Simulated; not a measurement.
# Bi2TeSe2: the cost of one run

Method: DFT PBE+D3(BJ), scalar-relativistic, plane waves, PAW.

## Step 1: The starting structure

It takes space group R-3m (No. 166, trigonal). Conventional cell: a = 4.183 Å, b = 4.183 Å, c = 29.137 Å, α = 90.00°, β = 90.00°, γ = 120.00°. Bi (site symmetry 3m) has 3 Se at 2.93 Å and 3 Te at 3.06 Å as nearest neighbours. Te (site symmetry -3m) has 6 Bi at 3.06 Å as nearest neighbours. Se (site symmetry 3m) has 3 Bi at 2.93 Å as nearest neighbours.

Structure file:

```
CELL_PARAMETERS angstrom
2.09150 1.20753 9.71233
-2.09150 1.20753 9.71233
0.00000 -2.41506 9.71233
ATOMIC_POSITIONS crystal
Bi 0.39806 0.39806 0.39806
Bi 0.60194 0.60194 0.60194
Te 0.00000 0.00000 0.00000
Se 0.21160 0.21160 0.21160
Se 0.78840 0.78840 0.78840
```

Source of the structure: the Crystallography Open Database.

(A quick probe on a coarse mesh, which set the mesh and smearing, is not shown.)

## Step 3: A loose first relaxation

input.yaml reads:

```yaml
crystal:
  lattice:
    - [2.0915012419, 1.207528805, 9.71233]
    - [-2.0915012419, 1.207528805, 9.71233]
    - [0.0, -2.41505761, 9.71233]
  atoms:
    - { symbol: Bi, position: [0.39806, 0.39806, 0.39806] }
    - { symbol: Bi, position: [0.60194, 0.60194, 0.60194] }
    - { symbol: Te, position: [0.0, 0.0, 0.0] }
    - { symbol: Se, position: [0.2116, 0.2116, 0.2116] }
    - { symbol: Se, position: [0.7884, 0.7884, 0.7884] }
basis:
  ecutwfc: 420
kpoints:
  mp_grid: { grid: [6, 6, 6] }
hamiltonian:
  xc: pbe
  dispersion: d3bj
scf:
  occupations: { method: gaussian, width: 0.1 }
output:
  forces: true
  stress: true
  eigenvalues: true
relax:
  adjacent_minimum: "off"
  f_tol: 0.05
  max_steps: 80
  cell: { stress_tol: 0.5 }
```

What time and memory should one allow on 1 thread of an x86-64 CPU, shared host?

About 23 s, with a peak of 0.58 GiB.
